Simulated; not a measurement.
# Y2H2C: the effect of functional

Crystal: Y2H2C.

```
Y C H
1.0
     3.65560    0.00000    0.00000
    -1.82780    3.16584    0.00000
     0.00000    0.00000    5.99730
Y C H
2 1 2
Direct
  0.66667 0.33333 0.77350
  0.33333 0.66667 0.22650
  0.00000 0.00000 0.00000
  0.66667 0.33333 0.39300
  0.33333 0.66667 0.60700
```

Alike in all runs:

- Program: an electronic-structure code
- Task: projected density of states
- Potentials or basis: built-in PAW
- k mesh: 8 × 8 × 5
- Occupations: fermi-dirac, width 0.05 eV
- Spin: no spin polarisation

| functional | cutoff | pressure (GPa) | largest force (eV/Å) |
| --- | --- | --- | --- |
| LDA | 420 eV (not typed: the program's choice for these potentials) | -5.1 | 0.32 |
| PBEsol | 420 eV (not typed: the program's choice for these potentials) | -2.7 | 0.23 |
| r2SCAN | 500 eV (not typed: the program's choice for these potentials) | ? | ? |

What does the run with functional r2SCAN give?

Pressure 0.4 GPa; largest force 0.23 eV/Å.

Caveats: the PAW data sets come from PBE, with cores solved anew for the run's functional, which leaves a small shift of forces and pressure; the density of states is complete only up to the lowest level of the last band computed.

Time and hardware: 3 timed runs behind this (inputs of 5 atoms) needed 2.7 to 5.1 s of wall time each, on 2 threads of Intel Xeon Platinum 8488C (Sapphire Rapids). Launch command: `dft run input.yaml --threads 2 --pin off --max-ram 5632MiB --backend cpu --events-out ev --progress --plain --runs-dir out`. The hosts were shared, and the program was a development build.
